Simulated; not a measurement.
# TaN: interstitial Li

What does interstitial Li do to the electrons of TaN (P-62m host)? The defect is relaxed in a supercell and its densities are compared with the perfect crystal's.

Computed with an electronic-structure code (DFT PBE, scalar-relativistic, plane waves, PAW, unless a step's input says otherwise).

## 1. The structure to begin with

It takes space group P-62m (No. 189, hexagonal). The conventional cell has a = 5.196 Å, b = 5.196 Å, c = 2.911 Å, α = 90.00°, β = 90.00°, γ = 120.00°. Around Ta (site symmetry -6) lie 6 N at 2.16 Å. Ta (site symmetry -62m) is surrounded by 3 N at 2.04 Å. Around N (site symmetry m2m) lie 5 Ta at 2.04 to 2.16 Å.

As a file:

```cif
data_structure
_symmetry_space_group_name_H-M 'P-62m'
_symmetry_Int_Tables_number 189
_cell_length_a 5.1960
_cell_length_b 5.1960
_cell_length_c 2.9110
_cell_angle_alpha 90.000
_cell_angle_beta 90.000
_cell_angle_gamma 120.000
_cell_volume 68.06
loop_
_atom_site_label
_atom_site_type_symbol
_atom_site_symmetry_multiplicity
_atom_site_Wyckoff_symbol
_atom_site_fract_x
_atom_site_fract_y
_atom_site_fract_z
_atom_site_occupancy
Ta1 Ta 2 d 0.66667 0.33333 0.50000 1
Ta2 Ta 1 a 0.00000 0.00000 0.00000 1
N1 N 3 f 0.39285 0.39285 0.00000 1
```

The runs take a perfect supercell of 54 atoms; the defect goes to fractional position (0.583, 0.167, 0.167).

## 2. The perfect supercell

The input, input.yaml:

```yaml
crystal:
  lattice:
    - [7.794, 4.499868, 0.0]
    - [-7.794, 4.499868, 0.0]
    - [0.0, 0.0, 8.733]
  atoms:
    - { symbol: Ta, position: [0.333333, 0.333333, 0.166667] }
    - { symbol: Ta, position: [0.333333, 0.333333, 0.5] }
    - { symbol: Ta, position: [0.333333, 0.333333, 0.833333] }
    - { symbol: Ta, position: [0.666667, 0.0, 0.166667] }
    - { symbol: Ta, position: [0.666667, 0.0, 0.5] }
    - { symbol: Ta, position: [0.666667, 0.0, 0.833333] }
    - { symbol: Ta, position: [0.0, 0.666667, 0.166667] }
    - { symbol: Ta, position: [0.0, 0.666667, 0.5] }
    - { symbol: Ta, position: [0.0, 0.666667, 0.833333] }
    - { symbol: Ta, position: [0.333333, 1.0, 0.166667] }
    - { symbol: Ta, position: [0.333333, 1.0, 0.5] }
    - { symbol: Ta, position: [0.333333, 1.0, 0.833333] }
    - { symbol: Ta, position: [0.666667, 0.666667, 0.166667] }
    - { symbol: Ta, position: [0.666667, 0.666667, 0.5] }
    - { symbol: Ta, position: [0.666667, 0.666667, 0.833333] }
    - { symbol: Ta, position: [0.0, 0.333333, 0.166667] }
    - { symbol: Ta, position: [0.0, 0.333333, 0.5] }
    - { symbol: Ta, position: [0.0, 0.333333, 0.833333] }
    - { symbol: Ta, position: [0.0, 0.0, 0.0] }
    - { symbol: Ta, position: [0.0, 0.0, 0.333333] }
    - { symbol: Ta, position: [0.0, 0.0, 0.666667] }
    - { symbol: Ta, position: [0.333333, 0.666667, 0.0] }
    - { symbol: Ta, position: [0.333333, 0.666667, 0.333333] }
    - { symbol: Ta, position: [0.333333, 0.666667, 0.666667] }
    - { symbol: Ta, position: [0.666667, 0.333333, 0.0] }
    - { symbol: Ta, position: [0.666667, 0.333333, 0.333333] }
    - { symbol: Ta, position: [0.666667, 0.333333, 0.666667] }
    - { symbol: "N", position: [0.13095, 0.86905, 0.0] }
    - { symbol: "N", position: [0.13095, 0.86905, 0.333333] }
    - { symbol: "N", position: [0.13095, 0.86905, 0.666667] }
    - { symbol: "N", position: [0.464283, 0.535717, 0.0] }
    - { symbol: "N", position: [0.464283, 0.535717, 0.333333] }
    - { symbol: "N", position: [0.464283, 0.535717, 0.666667] }
    - { symbol: "N", position: [0.797617, 0.202383, 0.0] }
    - { symbol: "N", position: [0.797617, 0.202383, 0.333333] }
    - { symbol: "N", position: [0.797617, 0.202383, 0.666667] }
    - { symbol: "N", position: [0.404767, 0.202383, 0.0] }
    - { symbol: "N", position: [0.404767, 0.202383, 0.333333] }
    - { symbol: "N", position: [0.404767, 0.202383, 0.666667] }
    - { symbol: "N", position: [0.7381, 0.86905, 0.0] }
    - { symbol: "N", position: [0.7381, 0.86905, 0.333333] }
    - { symbol: "N", position: [0.7381, 0.86905, 0.666667] }
    - { symbol: "N", position: [0.071433, 0.535717, 0.0] }
    - { symbol: "N", position: [0.071433, 0.535717, 0.333333] }
    - { symbol: "N", position: [0.071433, 0.535717, 0.666667] }
    - { symbol: "N", position: [0.13095, 0.2619, 0.0] }
    - { symbol: "N", position: [0.13095, 0.2619, 0.333333] }
    - { symbol: "N", position: [0.13095, 0.2619, 0.666667] }
    - { symbol: "N", position: [0.464283, 0.928567, 0.0] }
    - { symbol: "N", position: [0.464283, 0.928567, 0.333333] }
    - { symbol: "N", position: [0.464283, 0.928567, 0.666667] }
    - { symbol: "N", position: [0.797617, 0.595233, 0.0] }
    - { symbol: "N", position: [0.797617, 0.595233, 0.333333] }
    - { symbol: "N", position: [0.797617, 0.595233, 0.666667] }
basis:
  ecutwfc: 420
  fft_grid_basis: typed
kpoints:
  mp_grid: { grid: [3, 3, 2] }
hamiltonian:
  xc: pbe
  pseudopotentials: { kind: paw }
scf:
  occupations: { method: gaussian, width: 0.05 }
output:
  forces: true
  stress: false
  eigenvalues: true
  bader: false
  write_density: true
  volumetric_format: npy
```

On the command line:

```sh
dft run input.yaml --threads 8 --pin off --max-ram 16384MiB --backend cpu --events-out ev --progress --plain --runs-dir out
```

Output, shortened:

```text
Warning: the atoms were moved onto the symmetric positions of the space group found under crystal.symmetry.tolerance 1.0e-5 (fractional; no operation is sought that the atoms, as they stand in a round, miss by more than twice it, and no atom is moved by as much as it), and the run uses [...]
Warning: RAYON_NUM_THREADS=8 ignored (pool sized by the plan → 8); use --threads N
[...]
Pseudopotentials: kind: paw
Pseudopotential: Ta, paw, valence charge 13, recommended cutoff 420 eV (normal), Ta.paw
Pseudopotential: N, paw, valence charge 5, recommended cutoff 420 eV (normal), N.paw
Functional definition: PBE
[...]
Crystal: 54 atoms, lattice volume = 612.567 Å³
Basis set: ecut = 420 eV, 11897 PW (Γ), exchange–correlation on 128×128×120 points (8 copies of the dense FFT grid, shifted against one another)
[...]
SCF iter   7: F=-278601.659104 eV  HF=-278601.659104 eV  |F-HF|=5.24e-10  |Δ(HF+E_count)|=   1.53e-8  Δρ=6.92e-7  dr2=1.83e-9  ethr=2.06e-11  ⟨swp⟩=10.7  Hψ=6602  notcnv=0
[...]
SCF converged after 7 iterations
Free energy (F): -278601.659104 eV
[...]
E sigma→0 (E₀):  -278601.644134 eV
Entropy (-TS):   -0.029940 eV (-0.554 meV/atom)
Fermi energy:    19.626957 eV
[...]
--- Forces (eV/Å), atoms counted from 1 ---
  atom   1  Ta     0.00000000     0.00000000    -0.00000000
  atom   2  Ta     0.00000000    -0.00000000    -0.00000000
  atom   3  Ta     0.00000000    -0.00000000     0.00000000
  atom   4  Ta     0.00000000    -0.00000000     0.00000000
  atom   5  Ta     0.00000000    -0.00000000     0.00000000
  atom   6  Ta     0.00000000    -0.00000000     0.00000000
  atom   7  Ta     0.00000000    -0.00000000     0.00000000
  atom   8  Ta     0.00000000    -0.00000000    -0.00000000
[...]
--- Band table (eV; the first three rows and the last of 6) ---
[...]
```

It took 16 s on 8 threads of Arm Neoverse V2, shared host; peak memory 4.5 GiB.

## 3. Relaxing the defect cell

Atoms within 3.2 Å of the site are nudged at random by about 0.03 Å, and the nearest get small starting moments, so that symmetry and spin can break.

Edit input.yaml of step 2 so:

```diff
@@ -9,3 +9,3 @@
     - { symbol: Ta, position: [0.333333, 0.333333, 0.833333] }
-    - { symbol: Ta, position: [0.666667, 0.0, 0.166667] }
+    - { symbol: Ta, position: [0.6628816659, -0.0042309282, 0.167920833], spin: 0.5 }
     - { symbol: Ta, position: [0.666667, 0.0, 0.5] }
@@ -15,3 +15,3 @@
     - { symbol: Ta, position: [0.0, 0.666667, 0.833333] }
-    - { symbol: Ta, position: [0.333333, 1.0, 0.166667] }
+    - { symbol: Ta, position: [0.3341601932, 1.0010413186, 0.1610272282], spin: 0.5 }
     - { symbol: Ta, position: [0.333333, 1.0, 0.5] }
@@ -30,4 +30,4 @@
     - { symbol: Ta, position: [0.333333, 0.666667, 0.666667] }
-    - { symbol: Ta, position: [0.666667, 0.333333, 0.0] }
-    - { symbol: Ta, position: [0.666667, 0.333333, 0.333333] }
+    - { symbol: Ta, position: [0.6652650095, 0.3317378363, -0.0006282935], spin: 0.5 }
+    - { symbol: Ta, position: [0.6729525437, 0.3322542161, 0.3375422052], spin: 0.5 }
     - { symbol: Ta, position: [0.666667, 0.333333, 0.666667] }
@@ -39,7 +39,7 @@
     - { symbol: "N", position: [0.464283, 0.535717, 0.666667] }
-    - { symbol: "N", position: [0.797617, 0.202383, 0.0] }
-    - { symbol: "N", position: [0.797617, 0.202383, 0.333333] }
+    - { symbol: "N", position: [0.7995289691, 0.2033935344, -0.00145442] }
+    - { symbol: "N", position: [0.7952351755, 0.1995141004, 0.3358272003] }
     - { symbol: "N", position: [0.797617, 0.202383, 0.666667] }
-    - { symbol: "N", position: [0.404767, 0.202383, 0.0] }
-    - { symbol: "N", position: [0.404767, 0.202383, 0.333333] }
+    - { symbol: "N", position: [0.4025408584, 0.2059698443, -0.0036011027] }
+    - { symbol: "N", position: [0.3974068493, 0.2090860198, 0.3291119977] }
     - { symbol: "N", position: [0.404767, 0.202383, 0.666667] }
@@ -54,4 +54,4 @@
     - { symbol: "N", position: [0.13095, 0.2619, 0.666667] }
-    - { symbol: "N", position: [0.464283, 0.928567, 0.0] }
-    - { symbol: "N", position: [0.464283, 0.928567, 0.333333] }
+    - { symbol: "N", position: [0.4620659167, 0.9314785147, 0.0012269403] }
+    - { symbol: "N", position: [0.4696969361, 0.9341186509, 0.339042262] }
     - { symbol: "N", position: [0.464283, 0.928567, 0.666667] }
@@ -60,2 +60,5 @@
     - { symbol: "N", position: [0.797617, 0.595233, 0.666667] }
+    - { symbol: Li, position: [0.5874314704, 0.1655142178, 0.1669755669], spin: 0.5 }
+magnetization:
+  spin_polarized: true
 basis:
@@ -73,5 +76,10 @@
   stress: false
-  eigenvalues: true
+  eigenvalues: false
   bader: false
-  write_density: true
+  write_density: false
   volumetric_format: npy
+  populations: true
+relax:
+  adjacent_minimum: "off"
+  max_steps: 30
+  f_tol: 0.05
```

On the command line:

```sh
dft run input.yaml --threads 8 --pin off --max-ram 16384MiB --backend cpu --events-out ev --progress --plain --runs-dir out
```

Output:

```text
settings of this run that can trade accuracy for cost: output.eigenvalues: false. Do not mix this run's numbers with those of runs without the same settings; the input reference describes each key
Warning: RAYON_NUM_THREADS=8 ignored (pool sized by the plan → 8); use --threads N
Engine: dft, aarch64-unknown-linux-gnu
[... 3 set-up lines as earlier in the session ...]
Pseudopotential: Li, paw, valence charge 3, recommended cutoff 420 eV (normal), Li.paw
[... 1 set-up line as earlier in the session ...]
  parameter kappa = 0.804
  parameter beta = 0.06672455060314922
  exchange = pbe_x(kappa = kappa, mu = beta*pi^2/3)
  correlation = pbe_c(beta = beta)
Crystal: 55 atoms, lattice volume = 612.567 Å³
Basis set: ecut = 420 eV, 11897 PW (Γ), exchange–correlation on 128×128×120 points (8 copies of the dense FFT grid, shifted against one another)
Bands: 301, of which v1, the nominal top of the filled ones, is band 245 counted from 1 (244 counted from 0)
Symmetry: 1 space group operations
Space group: P1 (ITA 1), of the structure as read, at distance tolerance 8.5e-5 Å
Magnetic group: BNS 1.1 (UNI 1), of the structure as read, at distance tolerance 8.5e-5 Å
k-points: 10 of 18 (time reversal used)
Non-local potential: Ta, projectors of the file, l = 0: 3, l = 1: 2, l = 2: 2, l = 3: 1
Non-local potential: N, projectors of the file, l = 0: 2, l = 1: 2, l = 2: 1
Non-local potential: Li, projectors of the file, l = 0: 3, l = 1: 2, l = 2: 1
PAW form: soft (Blöchl's): semilocal exchange-correlation on the pseudo side does not see the compensation charge
PAW one-centre angular grid: Ta, 590 points (default); XC on 64 Gauss nodes
PAW one-centre angular grid: N, 110 points (default); XC on 64 Gauss nodes
PAW one-centre angular grid: Li, 110 points (default); XC on 64 Gauss nodes
Initial density: superposition of atomic densities (chi_scale 0.1, normalization cell, long waves kept (reshape's long-wave potential 0.08 eV rms))
Starting moments: Σ|m| = 2.5 μB on 5 of 55 sites
Initial wavefunctions: pseudopotential atomic-orbital guess
Functional: x = pbe(κ = 0.804, μ = 0.2195149727645171), c = pbe(β = 0.06672455060314922)
SCF iter   1: F=—  HF=-278804.239876 eV  |F-HF|=—  |Δ(HF+E_count)|=         —  Δρ=3.75e-2 (↑3.67e-2 ↓3.75e-2)  dr2=5.96e1  dr2_m=8.33e-2  M=0.533 μB ∫|m|=1.299 μB  β_m=0.30  ethr=3.10e-3  ⟨swp⟩=5.5  Hψ=22117  notcnv=0  defer=395
Mixer restart at iter 1: flushing history
preconditioner: auto → Kerker (q_TF=auto, 2.628 Å⁻¹)  [metal: Δε(μ)=0.018 eV  Ē_g=9.977 eV  σ=0.050 eV  W_gap=0.20  n_scr=198 (ndim 8)  ℏωp=24.7 eV  f_vac=0.000  D(μ)=9.50/eV (n_scr^D=58)]
spin=Collinear: Kerker preconditioning applied to the charge; magnetization (m = ρ↑ − ρ↓) channel mixes plain (no charge-response kernel on spin).
SCF iter   2: F=—  HF=-278798.789243 eV  |F-HF|=—  |Δ(HF+E_count)|=    5.45e0  Δρ=2.42e-2 (↑2.35e-2 ↓2.42e-2)  dr2=2.62e1  dr2_m=4.78e-2  M=0.479 μB ∫|m|=1.198 μB  β_m=0.52  ethr=3.10e-3  ⟨swp⟩=3.0  Hψ=9110  notcnv=0  defer=1005
SCF iter   3: F=—  HF=-278796.585238 eV  |F-HF|=—  |Δ(HF+E_count)|=    2.20e0  Δρ=8.20e-3 (↑7.63e-3 ↓8.20e-3)  dr2=3.12e0  dr2_m=7.74e-3  M=0.351 μB ∫|m|=0.793 μB  β_m=0.66  ethr=3.10e-3  ⟨swp⟩=3.0  Hψ=8412  notcnv=0  defer=1005
SCF iter   4: F=—  HF=-278796.265344 eV  |F-HF|=—  |Δ(HF+E_count)|=   3.20e-1  Δρ=2.84e-3 (↑2.84e-3 ↓2.09e-3)  dr2=2.05e-1  dr2_m=4.02e-3  M=0.138 μB ∫|m|=0.398 μB  β_m=0.83  ethr=6.39e-4  ⟨swp⟩=3.0  Hψ=7526  notcnv=0  defer=1000
SCF iter   5: F=—  HF=-278796.407339 eV  |F-HF|=—  |Δ(HF+E_count)|=         —  Δρ=1.45e-3 (↑1.45e-3 ↓8.34e-4)  dr2=4.42e-2  dr2_m=2.01e-3  M=0.053 μB ∫|m|=0.176 μB  β_m=0.83  ethr=4.19e-5  ⟨swp⟩=2.2  Hψ=10527  notcnv=0  defer=1000
Mixer restart at iter 5: flushing history
[... 131 lines left out ...]
    - { symbol: N, position: [0.12909779873973276, 0.8665444142865886, 0.33205304756739895] }
    - { symbol: N, position: [0.12850597907869765, 0.8671018563194727, 0.6666610982598806] }
    - { symbol: N, position: [0.4623001117031758, 0.5332998886466707, -0.0010626779084139295] }
    - { symbol: N, position: [0.46230273137106564, 0.5332979902719505, 0.3343831262500781] }
    - { symbol: N, position: [0.46150846439324955, 0.5341280097410449, 0.6666612139072634] }
    - { symbol: N, position: [0.793027708817297, 0.20260036212969973, -0.0034717529498307434] }
    - { symbol: N, position: [0.7930301095736015, 0.20260002025670754, 0.3367990416459047] }
    - { symbol: N, position: [0.7942905312091111, 0.20130736148038525, 0.6666607542943255] }
    - { symbol: N, position: [0.3980313364511035, 0.19934622999493984, -0.0024750862092536635] }
    - { symbol: N, position: [0.3980366473869283, 0.19934733477887473, 0.33579287583928535] }
    - { symbol: N, position: [0.39838152600892296, 0.19921100704242764, 0.6666613946252015] }
    - { symbol: N, position: [0.735630374501597, 0.8657331550122712, -0.0030784741943630897] }
    - { symbol: N, position: [0.7356319825915457, 0.865732909669659, 0.3364005611661557] }
    - { symbol: N, position: [0.7353076936145521, 0.8690841925398903, 0.6666608666857577] }
    - { symbol: N, position: [0.06945134895551189, 0.5337728524164141, -0.0005180416656205436] }
    - { symbol: N, position: [0.06945023200399747, 0.5337731115374524, 0.33383674026844745] }
    - { symbol: N, position: [0.06809437808789529, 0.5342855106673887, 0.6666593528911237] }
    - { symbol: N, position: [0.12988305554546997, 0.25999458270392395, -0.003108562878600936] }
    - { symbol: N, position: [0.12988833880633813, 0.25999613243671305, 0.3364308561270045] }
    - { symbol: N, position: [0.12653073931360242, 0.26030869769153114, 0.6666602070537083] }
    - { symbol: N, position: [0.46182260319291535, 0.926119047156158, -0.0005096551681465441] }
    - { symbol: N, position: [0.46182574346444594, 0.9261240413607852, 0.3338274915087746] }
    - { symbol: N, position: [0.46132209054822293, 0.9275055352290524, 0.666660172822403] }
    - { symbol: N, position: [0.7962856692053963, 0.5975851088002888, -0.0024532489388544936] }
    - { symbol: N, position: [0.7962884805344632, 0.5975887296750522, 0.3357755529963557] }
    - { symbol: N, position: [0.7964077063248202, 0.5972544216968384, 0.6666613693244879] }
    - { symbol: Li, position: [0.7401370953352102, 0.25554949076927114, 0.16666441820610808] }
--- Löwdin populations: 55 sites ---
  site symbol       q [e]    m [muB]
     0     Ta     12.1577     0.0000
     1     Ta     12.1364    -0.0000
     2     Ta     12.1364    -0.0000
     3     Ta     12.2237     0.0000
     4     Ta     12.1283    -0.0000
     5     Ta     12.1283    -0.0000
     6     Ta     12.1337     0.0000
     7     Ta     12.1425    -0.0000
     8     Ta     12.1425    -0.0000
     9     Ta     12.1338    -0.0000
    10     Ta     12.1425    -0.0000
    11     Ta     12.1425    -0.0000
    12     Ta     12.1577    -0.0000
    13     Ta     12.1364    -0.0000
    14     Ta     12.1364    -0.0000
    15     Ta     12.2239    -0.0000
    16     Ta     12.1283    -0.0000
    17     Ta     12.1283    -0.0000
    18     Ta     12.3867    -0.0000
    19     Ta     12.3867    -0.0000
    20     Ta     12.3961     0.0000
    21     Ta     12.3840     0.0000
    22     Ta     12.3840     0.0000
    23     Ta     12.3928     0.0000
    24     Ta     12.4804     0.0000
    25     Ta     12.4804    -0.0000
    26     Ta     12.4115     0.0000
    27      N      5.6831     0.0000
    28      N      5.6831     0.0000
    29      N      5.6796     0.0000
    30      N      5.6876    -0.0000
    31      N      5.6876    -0.0000
    32      N      5.6854     0.0000
    33      N      5.7867    -0.0000
    34      N      5.7867     0.0000
    35      N      5.6791     0.0000
    36      N      5.6813    -0.0000
    37      N      5.6813    -0.0000
    38      N      5.6829     0.0000
    39      N      5.6713     0.0000
    40      N      5.6712     0.0000
    41      N      5.6808    -0.0000
    42      N      5.6824    -0.0000
    43      N      5.6824    -0.0000
    44      N      5.6825     0.0000
    45      N      5.6713    -0.0000
    46      N      5.6713    -0.0000
    47      N      5.6808     0.0000
    48      N      5.6824     0.0000
    49      N      5.6824     0.0000
    50      N      5.6825     0.0000
    51      N      5.6813    -0.0000
    52      N      5.6813    -0.0000
    53      N      5.6829    -0.0000
    54     Li      2.4679    -0.0000
  spilling = 0.005274 (of n_electrons = 489.000000)
settings of this run that can trade accuracy for cost: output.eigenvalues: false. Do not mix this run's numbers with those of runs without the same settings; the input reference describes each key
```

It took 19 min on 8 threads of Arm Neoverse V2, shared host; peak memory 7.4 GiB.

| step | energy from step 1 (eV) | largest force component (eV/Å) |
| --- | --- | --- |
| 1 | 0.000 | 7.113 |
| 2 | -3.191 | 2.107 |
| 3 | -3.815 | 0.905 |
| 4 | -4.076 | 0.706 |
| 5 | -4.190 | 0.824 |
| 6 | -4.336 | 1.234 |
| 7 | -4.507 | 0.553 |
| 8 | -4.609 | 0.205 |
| 9 | -4.610 | 0.435 |
| 10 | -4.640 | 0.059 |
| 11 | -4.641 | 0.009 |

[end of part 1 of 3]
